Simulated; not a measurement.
**Al2O3: band edges up the ladder**

Aim: the gap, band edges and levels at named points of Al2O3.

Computed with an electronic-structure code (DFT PBEsol, scalar-relativistic, plane waves, PAW, unless a step's input says otherwise).

That is the level of the relaxation; later steps name their own.

**What was measured.**

All values refer to the rhombohedral corundum phase, space group R-3c, with the cell in the hexagonal setting.

Single-crystal X-ray diffraction on undoped alumina gives a = 4.75999 ± 0.00003 Å and c = 12.99481 ± 0.00007 Å [1]. Zero-point motion alone lengthens these edges by roughly 0.3 % relative to a static lattice, far more than the quoted uncertainties.

Inelastic X-ray scattering at room temperature and atmospheric pressure gives sound velocities along c of 10.95 km/s (longitudinal) and 6.13 km/s (transverse) [6]. They were measured on a dry, annealed crystal with some residual stress, at an energy resolution of 3 meV [6].

Infrared reflectance of a bare r-plane substrate, fitted with oscillators, gives four Eu modes, with TO/LO pairs at 385/388, 440/481, 570/629 and 633/906 cm⁻¹ [9]. The splitting of the lowest pair is smaller than its fitted damping of 4 cm⁻¹ [9], so it is poorly resolved. In Raman scattering, the strongest line of a c-plane substrate lies at about 417.3 cm⁻¹, with the spectral resolution of 0.5 cm⁻¹ taken as the error [5].

Spectroscopic ellipsometry on m-plane sapphire at room temperature gives the high-frequency dielectric constants ε∞ = 3.068 for E ⊥ c and 3.042 for E ∥ c [2]. Millimetre-wave transmission through a c-cut disc gives an ordinary refractive index of 3.062 ± 0.002 between 33 and 190 GHz [8]. The numerical likeness is accidental: the index corresponds to a permittivity of about 9.4, which includes the lattice response.

Vacuum-ultraviolet reflectivity at room temperature, analysed by Kramers-Kronig and Argand methods, gives interband transitions in an HOC-grown crystal at 9.20, 11.60, 12.60, 18.40 and 21.80 eV for E ⊥ c, and at 9.0, 10.0, 12.80, 18.60 and 21.0 eV for E ∥ c [4]. In a Verneuil-grown crystal the first lies at 9.40 eV for E ⊥ c, and the third at 12.20 eV (E ⊥ c) and 12.0 eV (E ∥ c) [4]. The two crystals thus differ by 0.8 eV in the third transition for E ∥ c. The first structure, near the absorption edge, is probably excitonic and does not mark the gap itself. The source tentatively assigns the first three to oxygen 2p states [4].

Valence electron energy loss on a thin lamella of c-plane substrate gives a gap of 8.271 ± 0.016 eV, an average over pixels with its standard error, which the source considers close to that of relaxed material [7]. It is nevertheless low beside the usual optical gap of about 8.8 eV. The onset was fitted with an indirect-gap form [7], which tends to give a lower threshold than a direct-gap fit.

Differential scanning calorimetry on high-purity sapphire gives Cp = 78.58, 88.71 and 95.54 J/(mol K) at 300, 350 and 400 K [3]. These runs tested the calorimeter, and fall below the literature values quoted with them by up to about 1 % [3].

Magic-angle-spinning ²⁷Al NMR at 104.26 MHz on sol-gel powder calcined at 1100 °C puts the octahedral-site peak at 13 ppm, uncorrected for the quadrupolar shift [10]. The isotropic chemical shift is therefore a few ppm higher.

Sources

[1] "Standard Reference Material (SRM 1990) For Single Crystal Diffractometer Alignment" (2001, doi:10.6028/jres.106.058)
[2] "Anisotropic dielectric functions, band-to-band transitions, and critical points in {\alpha}-Ga2O3" (2021, arXiv:2101.06595)
[3] "Experimental Determination of the Standard Enthalpy of Formation of Trimellitic Acid and Its Prediction by Supervised Learning" (2024, doi:10.1021/acs.jpca.3c05235)
[4] "Optical Constants and Functions of Corundum Single Crystals in the Vacuum Ultraviolat Region" (1998, arXiv:cond-mat/9806352)
[5] "Effect of manganese incorporation on the excitonic recombination dynamics in monolayer MoS$_2$" (2022, arXiv:2201.06117)
[6] "Identification by Inelastic X-Ray scattering of bulk alteration of solid dynamics due to Liquid Wetting" (2024, arXiv:2409.14318)
[7] "Sub-nanometer mapping of strain-induced band structure variations in planar nanowire core-shell heterostructures" (2022, doi:10.1038/s41467-022-31778-3)
[8] "Broadband, millimeter-wave anti-reflective structures on sapphire ablated with femto-second laser" (2020, arXiv:2007.15262)
[9] "A Controllable and Highly Propagative Hybrid Surface Plasmon-Phonon Polariton in a CdZnO-based Two-Interface System" (2019, arXiv:1905.08660)
[10] "Towards High Surface Area α-Al2O3–Mn-Assisted Low Temperature Transformation" (2023, doi:10.3390/ma16083047)

The values used for the comparison:

“Multi-petahertz electron interference in Cr:Al2O3 solid-state material”, 2018, pmc:5906618 quotes, for a bulk crystal of Al2O3: band gap 8.7 eV (optical).

From “New Sustainable Multilayered Membranes Based on ZrVTi for Hydrogen Purification”, 2022, pmc:9317777, for a ceramic of Al2O3 at 300 K: lattice constant a 4.763 ± 0.001 Å; lattice constant c 13.007 ± 0.001 Å.

How close the calculation comes is told below.

### 1 The starting structure

Symmetry: R-3c, No. 167, trigonal system. The conventional cell has a = 4.780 Å, b = 4.780 Å, c = 12.888 Å, α = 90.00°, β = 90.00°, γ = 120.00°. Al (site symmetry 3) has 6 O at 1.84 to 1.99 Å as nearest neighbours. O (site symmetry 2) is surrounded by 4 Al at 1.84 to 1.99 Å.

As a file:

```
Al O
1.0
     2.39017    1.37996    4.29599
    -2.39017    1.37996    4.29599
     0.00000   -2.75993    4.29599
Al O
4 6
Direct
  0.35540 0.35540 0.35540
  0.14460 0.14460 0.14460
  0.64460 0.64460 0.64460
  0.85540 0.85540 0.85540
  0.55490 0.94510 0.25000
  0.25000 0.55490 0.94510
  0.94510 0.25000 0.55490
  0.44510 0.05490 0.75000
  0.75000 0.44510 0.05490
  0.05490 0.75000 0.44510
```

### 2 Quick check of gap, pressure and forces

The input, input.yaml:

```yaml
crystal:
  lattice:
    - [2.39016891, 1.37996466, 4.29598782]
    - [-2.39016891, 1.37996466, 4.29598782]
    - [0.0, -2.75992933, 4.29598782]
  atoms:
    - { symbol: Al, position: [0.3554, 0.3554, 0.3554] }
    - { symbol: Al, position: [0.1446, 0.1446, 0.1446] }
    - { symbol: Al, position: [0.6446, 0.6446, 0.6446] }
    - { symbol: Al, position: [0.8554, 0.8554, 0.8554] }
    - { symbol: O, position: [0.5549, 0.9451, 0.25] }
    - { symbol: O, position: [0.25, 0.5549, 0.9451] }
    - { symbol: O, position: [0.9451, 0.25, 0.5549] }
    - { symbol: O, position: [0.4451, 0.0549, 0.75] }
    - { symbol: O, position: [0.75, 0.4451, 0.0549] }
    - { symbol: O, position: [0.0549, 0.75, 0.4451] }
basis:
  ecutwfc: 420
kpoints:
  mp_grid: { grid: [6, 6, 6] }
hamiltonian:
  xc: pbesol
scf:
  occupations: { method: gaussian, width: 0.1 }
output:
  forces: true
  stress: true
  eigenvalues: true
```

The run is started by

```
> dft run input.yaml --threads 4 --pin off --max-ram 10240MiB --backend cpu --events-out ev --progress --plain --runs-dir out
```

Output, shortened:

```text
Warning: RAYON_NUM_THREADS=4 ignored (pool sized by the plan → 4); use --threads N
[...]
Pseudopotentials: kind: paw
Pseudopotential: Al, paw, valence charge 3, recommended cutoff 420 eV (normal), Al.paw
Pseudopotential: O, paw, valence charge 6, recommended cutoff 420 eV (normal), O.paw
Functional definition: PBEsol
[...]
Crystal: 10 atoms, lattice volume = 85.018 Å³
Basis set: ecut = 420 eV, 1629 PW (Γ), exchange–correlation on 72×72×72 points (8 copies of the dense FFT grid, shifted against one another)
Bands: 34, of which v1, the nominal top of the filled ones, is band 24 counted from 1 (23 counted from 0)
Symmetry: 12 space group operations
Space group: R-3c (ITA 167), of the structure as read, at distance tolerance 4.4e-5 Å
[...]
E sigma→0 (E₀):  -5478.788977 eV
Fermi energy:    10.710721 eV
[...]
--- Forces (eV/Å), atoms counted from 1 ---
  atom   1  Al     0.00000000     0.00000000    -0.62490009
  atom   2  Al     0.00000000    -0.00000000     0.62490009
  atom   3  Al    -0.00000000    -0.00000000     0.62490009
  atom   4  Al    -0.00000000     0.00000000    -0.62490009
  atom   5  O     -0.01842642     0.00000000     0.00000000
  atom   6  O      0.00921321    -0.01595775    -0.00000000
  atom   7  O      0.00921321     0.01595775     0.00000000
  atom   8  O      0.01842642    -0.00000000    -0.00000000
[...]
--- Stress (GPa, compression-positive) ---
        1.658665      -0.000000      -0.000000
       -0.000000       1.658665      -0.000000
       -0.000000      -0.000000       2.458806
  P = ⅓ Tr σ = 1.9254 GPa (19.254 kbar)
--- Band table (eV; the first three rows and the last of 32) ---
[...]
```

Wall time 2.1 s (4 threads of Intel Xeon at 2.70GHz, shared host); peak memory 0.44 GiB.

Read-out: pressure 1.9 GPa, largest force 0.62 eV/Å, gap on this mesh 5.94 eV. 

[end of part 1 of 4]
